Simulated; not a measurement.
# CH₄FOY: one molecule under many settings

Aim: run CH₄FOY under a spread of inputs, and see what each costs and gives.

The runs use an electronic-structure code, Gaussian basis; the settings change from run to run.

**1. The geometry**

The geometry comes from an earlier relaxation with PBE0-D4 in a triple-zeta def2 set; it is a stationary point, not always the lowest conformer. Y takes a core potential in def2 sets; no spin-orbit term is included.

SMILES `[CH3][Y]([OH])[F]`, 8 atoms, charge 0, spin multiplicity 1.

Atoms are counted from 1 here; the program's logs count them from 0.

Bond lengths: C1–Y2 2.365 Å, C1–H5 1.099 Å, C1–H6 1.098 Å, C1–H7 1.098 Å, Y2–O3 2.010 Å, Y2–F4 2.005 Å, O3–H8 0.953 Å. Angles: Y2–C1–H5 111.0°, Y2–C1–H6 113.4°, Y2–C1–H7 113.7°, H5–C1–H6 105.4°, H5–C1–H7 105.9°, H6–C1–H7 106.8°, C1–Y2–O3 114.8°, C1–Y2–F4 115.8°, O3–Y2–F4 123.2°, Y2–O3–H8 170.0°.

**2. B3LYP5/def2-TZVPD**

Options: multiplicity 3, density fitting with def2-universal-jkfit, a point charge of -1.00 e beside it, high accuracy.

The input, in.yaml:

```yaml
crystal:
  periodic: [false, false, false]
  atoms:
    - {symbol: C, position_ang: [-0.406850, -0.025684, -1.400699]}
    - {symbol: Y, position_ang: [0.831069, -0.104770, 0.612532]}
    - {symbol: O, position_ang: [-0.073168, 0.746343, 2.193096]}
    - {symbol: F, position_ang: [2.132687, -1.621074, 0.776250]}
    - {symbol: H, position_ang: [-1.322570, -0.629184, -1.323840]}
    - {symbol: H, position_ang: [-0.744599, 0.985426, -1.665742]}
    - {symbol: H, position_ang: [0.139264, -0.416401, -2.269163]}
    - {symbol: H, position_ang: [-0.463634, 1.008345, 3.021766]}
basis:
  gaussian: {orbitals: def2-TZVPD, fitting: {mean_field: def2-universal-jkfit}, point_charges: [{charge: -1.00, position_ang: [5.173, -0.537, -0.957]}]}
magnetization: {spin_polarized: true, initial_magnetization: 2}
hamiltonian: {xc: {name: B3LYP5}}
accuracy: high
output: {forces: true}
```

The run is started by

```
> dft run in.yaml --threads 2 --pin off --events-out ev --progress --plain --max-ram 32768MiB --backend cpu
```

What it wrote:

```text
Functional definition: B3LYP5
  name "B3LYP5"
  cite "Stephens, Devlin, Chabalowski & Frisch, J. Phys. Chem. 98, 11623 (1994) doi:10.1021/j100096a001"
  cite "Becke, Phys. Rev. A 38, 3098 (1988) doi:10.1103/PhysRevA.38.3098"
  cite "Lee, Yang & Parr, Phys. Rev. B 37, 785 (1988) doi:10.1103/PhysRevB.37.785"
  cite "Vosko, Wilk & Nusair, Can. J. Phys. 58, 1200 (1980) doi:10.1139/p80-159"
  parameter a0 = 0.2
  parameter ax = 0.72
  parameter ac = 0.81
  exchange = (1 - a0 - ax)*slater_x + ax*b88_x + a0*exact_x
  correlation = (1 - ac)*vwn5_c + ac*lyp_c
556 factors; integrals over basis functions are off by at most 1.6e0 eV
mean field evaluation 1: about -6895.5413 eV, gradient 6.1e1 eV
mean field evaluation 2: about -6800.2010 eV, gradient 1.5e2 eV
mean field evaluation 4: about -6907.6154 eV, gradient 1.6e1 eV
mean field evaluation 8: about -6908.8374 eV, gradient 6.1e-1 eV
mean field evaluation 16: about -6908.8409 eV, gradient 1.6e-3 eV
mean field evaluation 32: about -6908.7439 eV, gradient 1.3e0 eV
mean field -6908.84094903 eV, -253.8952218963 hartree, gradient 2.9e-8 eV, S^2 2.003551; 2 other end points of the search recorded, 0 dependent functions left out
the calculation of the forces begins
reference -6908.84099151 eV, -253.8952234575 hartree; 20, 18 occupied and 173, 175 virtual orbitals, 556 factors
Total energy: -6908.84099151 eV, -253.8952234575 hartree
Atom 0 at    -0.406850    -0.025684    -1.400699 Å, force    -2.607651     0.114168    -4.205922 eV/Å
Atom 1 at     0.831069    -0.104770     0.612532 Å, force     1.326763    -0.655004     0.808654 eV/Å
Atom 2 at    -0.073168     0.746343     2.193096 Å, force    -0.234355     0.259718     0.303525 eV/Å
Atom 3 at     2.132687    -1.621074     0.776250 Å, force    -0.352759     0.112343     0.254138 eV/Å
Atom 4 at    -1.322570    -0.629184    -1.323840 Å, force     0.385065    -0.280556     1.156062 eV/Å
Atom 5 at    -0.744599     0.985426    -1.665742 Å, force     0.636765     0.406725     0.909865 eV/Å
Atom 6 at     0.139264    -0.416401    -2.269163 Å, force     0.909897    -0.106978     0.712858 eV/Å
Atom 7 at    -0.463634     1.008345     3.021766 Å, force     0.015952     0.011850     0.167426 eV/Å
Dipole moment:    -0.156796     0.325480    -0.853133 e Å
```

Run time: 19 s. Hardware: 2 threads, shared host; peak memory 0.51 GiB.

Largest force 4.950 eV/Å, dipole 4.45 D, ⟨S²⟩ 2.004.

**3. revPBE0/def2-SVPD**

Set apart from the defaults: unrestricted orbitals.

Edit in.yaml of step 2 so:

```diff
@@ -12,6 +12,5 @@
 basis:
-  gaussian: {orbitals: def2-TZVPD, fitting: {mean_field: def2-universal-jkfit}, point_charges: [{charge: -1.00, position_ang: [5.173, -0.537, -0.957]}]}
-magnetization: {spin_polarized: true, initial_magnetization: 2}
-hamiltonian: {xc: {name: B3LYP5}}
-accuracy: high
+  gaussian: {orbitals: def2-SVPD}
+magnetization: {spin_polarized: true, initial_magnetization: 0}
+hamiltonian: {xc: {name: revPBE0}}
 output: {forces: true}
```

Same command.

What it wrote:

```text
Functional definition: revPBE0
  name "revPBE0"
  cite "Zhang & Yang, Phys. Rev. Lett. 80, 890 (1998) doi:10.1103/PhysRevLett.80.890"
  cite "Adamo & Barone, J. Chem. Phys. 110, 6158 (1999) doi:10.1063/1.478522"
  cite "Perdew, Burke & Ernzerhof, Phys. Rev. Lett. 77, 3865 (1996) doi:10.1103/PhysRevLett.77.3865"
  parameter a = 0.25
  parameter kappa = 1.245
  parameter beta = 0.06672455060314922
  exchange = (1 - a)*pbe_x(kappa = kappa, mu = beta*pi^2/3) + a*exact_x
  correlation = pbe_c(beta = beta)
1146 factors; their error is unknown
mean field evaluation 1: about -6891.9208 eV, gradient 6.0e1 eV
mean field evaluation 2: about -6827.9860 eV, gradient 1.3e2 eV
mean field evaluation 4: about -6905.6759 eV, gradient 9.8e0 eV
mean field evaluation 8: about -6906.0816 eV, gradient 2.8e-1 eV
mean field evaluation 16: about -6906.1743 eV, gradient 9.2e-5 eV
mean field -6906.17434157 eV, -253.7972258794 hartree, gradient 5.2e-6 eV, S^2 0.000000; 0 other end points of the search recorded, 0 dependent functions left out
the calculation of the forces begins
reference -6906.17439502 eV, -253.7972278437 hartree; 19, 19 occupied and 113, 113 virtual orbitals, 1146 factors
Total energy: -6906.17439502 eV, -253.7972278437 hartree
Atom 0 at    -0.406850    -0.025684    -1.400699 Å, force     0.151462     0.002620     0.236308 eV/Å
Atom 1 at     0.831069    -0.104770     0.612532 Å, force    -0.059793     0.131673    -0.273034 eV/Å
Atom 2 at    -0.073168     0.746343     2.193096 Å, force    -0.142344     0.126134     0.247398 eV/Å
Atom 3 at     2.132687    -1.621074     0.776250 Å, force     0.270877    -0.303339     0.037616 eV/Å
Atom 4 at    -1.322570    -0.629184    -1.323840 Å, force    -0.222971    -0.140129     0.002347 eV/Å
Atom 5 at    -0.744599     0.985426    -1.665742 Å, force    -0.092361     0.242393    -0.083150 eV/Å
Atom 6 at     0.139264    -0.416401    -2.269163 Å, force     0.122689    -0.094791    -0.230332 eV/Å
Atom 7 at    -0.463634     1.008345     3.021766 Å, force    -0.027560     0.035438     0.062847 eV/Å
Dipole moment:     0.092827     0.517995     0.206693 e Å
```

It took 7 s on 2 threads, shared host.

Largest force 0.408 eV/Å, dipole 2.72 D, ⟨S²⟩ 0.000.

**4. SPW92/ANO-RCC-VTZP**

Edit in.yaml of step 3 so:

```diff
@@ -12,5 +12,4 @@
 basis:
-  gaussian: {orbitals: def2-SVPD}
-magnetization: {spin_polarized: true, initial_magnetization: 0}
-hamiltonian: {xc: {name: revPBE0}}
+  gaussian: {orbitals: ANO-RCC-VTZP}
+hamiltonian: {xc: {name: SPW92}}
 output: {forces: true}
```

Same command.

What it wrote:

```text
Functional definition: SPW92
  name "SPW92"
  cite "Dirac, Proc. Camb. Phil. Soc. 26, 376 (1930) doi:10.1017/S0305004100016108"
  cite "Slater, Phys. Rev. 81, 385 (1951) doi:10.1103/PhysRev.81.385"
  cite "Perdew & Wang, Phys. Rev. B 45, 13244 (1992) doi:10.1103/PhysRevB.45.13244"
  exchange = slater_x
  correlation = pw_c
1461 factors; their error is unknown
mean field evaluation 1: about -97804.8096 eV, gradient 1.1e2 eV
mean field evaluation 2: about -97621.8903 eV, gradient 2.8e2 eV
mean field evaluation 4: about -97824.6450 eV, gradient 3.5e1 eV
mean field evaluation 8: about -97827.2286 eV, gradient 3.0e-1 eV
mean field evaluation 16: about -97827.1752 eV, gradient 9.4e-4 eV
mean field -97827.17521247 eV, -3595.0823794172 hartree, gradient 2.7e-5 eV, S^2 0.000000; 0 other end points of the search recorded, 0 dependent functions left out
the calculation of the forces begins
reference -97827.17529568 eV, -3595.0823824751 hartree; 33, 33 occupied and 181, 181 virtual orbitals, 1461 factors
Total energy: -97827.17529568 eV, -3595.0823824751 hartree
Relativity: scalar
Atom 0 at    -0.406850    -0.025684    -1.400699 Å, force     0.240050    -0.024227     0.412432 eV/Å
Atom 1 at     0.831069    -0.104770     0.612532 Å, force     0.045706    -0.163290     0.172436 eV/Å
Atom 2 at    -0.073168     0.746343     2.193096 Å, force     0.455226    -0.395676    -0.962222 eV/Å
Atom 3 at     2.132687    -1.621074     0.776250 Å, force    -0.388589     0.412852    -0.053449 eV/Å
Atom 4 at    -1.322570    -0.629184    -1.323840 Å, force    -0.179830    -0.124196     0.037954 eV/Å
Atom 5 at    -0.744599     0.985426    -1.665742 Å, force    -0.057046     0.214956    -0.014860 eV/Å
Atom 6 at     0.139264    -0.416401    -2.269163 Å, force     0.143575    -0.093328    -0.150787 eV/Å
Atom 7 at    -0.463634     1.008345     3.021766 Å, force    -0.259092     0.172909     0.558496 eV/Å
Dipole moment:     0.055771     0.505669     0.196198 e Å
```

Run time: 12 s. Hardware: 2 threads, shared host; peak memory 0.42 GiB.

Largest force 1.136 eV/Å, dipole 2.62 D.

**5. B2GP-PLYP/def2-mTZVP**

This run has unrestricted orbitals.

Edit in.yaml of step 4 so:

```diff
@@ -12,4 +12,4 @@
 basis:
-  gaussian: {orbitals: ANO-RCC-VTZP}
-hamiltonian: {xc: {name: SPW92}}
-output: {forces: true}
+  gaussian: {orbitals: def2-mTZVP}
+magnetization: {spin_polarized: true, initial_magnetization: 0}
+hamiltonian: {xc: {name: B2GP-PLYP}}
```

Same command.

What it wrote:

```text
Functional definition: B2GP-PLYP
  name "B2GP-PLYP"
  cite "Karton, Tarnopolsky, Lamère, Schatz & Martin, J. Phys. Chem. A 112, 12868 (2008) doi:10.1021/jp801805p"
  cite "Becke, Phys. Rev. A 38, 3098 (1988) doi:10.1103/PhysRevA.38.3098"
  cite "Lee, Yang & Parr, Phys. Rev. B 37, 785 (1988) doi:10.1103/PhysRevB.37.785"
  parameter a = 0.65
  parameter c = 0.36
  exchange = (1 - a)*b88_x + a*exact_x
  correlation = (1 - c)*lyp_c + c*(mp2_os + mp2_ss)
1071 factors; integrals over basis functions are off by at most 1.1e-3 eV
mean field evaluation 1: about -6886.7237 eV, gradient 5.3e1 eV
mean field evaluation 2: about -6886.7775 eV, gradient 5.3e1 eV
mean field evaluation 4: about -6896.8793 eV, gradient 5.8e0 eV
mean field evaluation 8: about -6897.0318 eV, gradient 3.7e-1 eV
mean field evaluation 16: about -6897.0329 eV, gradient 7.1e-4 eV
mean field -6897.03294717 eV, -253.4612858315 hartree, gradient 7.5e-6 eV, S^2 0.000000; 0 other end points of the search recorded, 0 dependent functions left out
3 core orbitals not correlated: weight in the atoms' cores, before any rotation towards them, 1.000 or more for the frozen orbitals, at most 0.000 for the correlated occupied ones
reference -6897.03309264 eV, -253.4612911776 hartree; 16, 16 occupied and 88, 88 virtual orbitals, 1071 factors
second order -23.83878931 eV of doubles, -0.00000000 eV of singles
Total energy: -6905.61505679 eV, -253.7766725432 hartree
```

Wall time 9 s (2 threads, shared host).

⟨S²⟩ 0.000.

**6. rPW86-PBE/def2-TZVP**

Options: finite nuclei, D4 dispersion, high accuracy.

Edit in.yaml of step 5 so:

```diff
@@ -12,4 +12,5 @@
 basis:
-  gaussian: {orbitals: def2-mTZVP}
-magnetization: {spin_polarized: true, initial_magnetization: 0}
-hamiltonian: {xc: {name: B2GP-PLYP}}
+  gaussian: {orbitals: def2-TZVP, nuclear_model: gaussian}
+hamiltonian: {xc: {name: rPW86-PBE}, dispersion: d4}
+accuracy: high
+output: {forces: true}
```

Same command.

What it wrote:

```text
Functional definition: rPW86-PBE
  name "rPW86-PBE"
  cite "Murray, Lee & Langreth, J. Chem. Theory Comput. 5, 2754 (2009) doi:10.1021/ct900365q"
  cite "Perdew, Burke & Ernzerhof, Phys. Rev. Lett. 77, 3865 (1996) doi:10.1103/PhysRevLett.77.3865"
  parent pbe
  exchange = rpw86_x
  correlation = pbe_c
2800 factors; integrals over basis functions are off by at most 3.2e-8 eV
mean field evaluation 1: about -6904.8651 eV, gradient 1.1e2 eV
mean field evaluation 2: about -6707.6685 eV, gradient 2.9e2 eV
mean field evaluation 4: about -6925.3740 eV, gradient 3.9e1 eV
mean field evaluation 8: about -6928.6181 eV, gradient 3.0e-1 eV
mean field evaluation 16: about -6928.6156 eV, gradient 2.8e-4 eV
mean field -6928.61556071 eV, -254.6219254718 hartree, gradient 3.2e-8 eV, S^2 0.000000; 0 other end points of the search recorded, 0 dependent functions left out
the calculation of the forces begins
reference -6928.61558018 eV, -254.6219261872 hartree; 19, 19 occupied and 138, 138 virtual orbitals, 2800 factors
Total energy: -6928.74743864 eV, -254.6267718962 hartree
Atom 0 at    -0.406850    -0.025684    -1.400699 Å, force    -0.076999    -0.016497    -0.090725 eV/Å
Atom 1 at     0.831069    -0.104770     0.612532 Å, force     0.125355     0.202406    -0.252580 eV/Å
Atom 2 at    -0.073168     0.746343     2.193096 Å, force    -0.049639     0.064658    -0.061854 eV/Å
Atom 3 at     2.132687    -1.621074     0.776250 Å, force     0.304913    -0.404347     0.030393 eV/Å
Atom 4 at    -1.322570    -0.629184    -1.323840 Å, force    -0.108448    -0.067110     0.001704 eV/Å
Atom 5 at    -0.744599     0.985426    -1.665742 Å, force    -0.036462     0.118056    -0.018950 eV/Å
Atom 6 at     0.139264    -0.416401    -2.269163 Å, force     0.069514    -0.050252    -0.094704 eV/Å
Atom 7 at    -0.463634     1.008345     3.021766 Å, force    -0.228235     0.153086     0.486716 eV/Å
Dipole moment:     0.088744     0.497197     0.243664 e Å
```

Run time: 25 s. Hardware: 2 threads, shared host; peak memory 0.75 GiB.

Largest force 0.559 eV/Å, dipole 2.69 D.

(Part 1 of 2 ends here.)
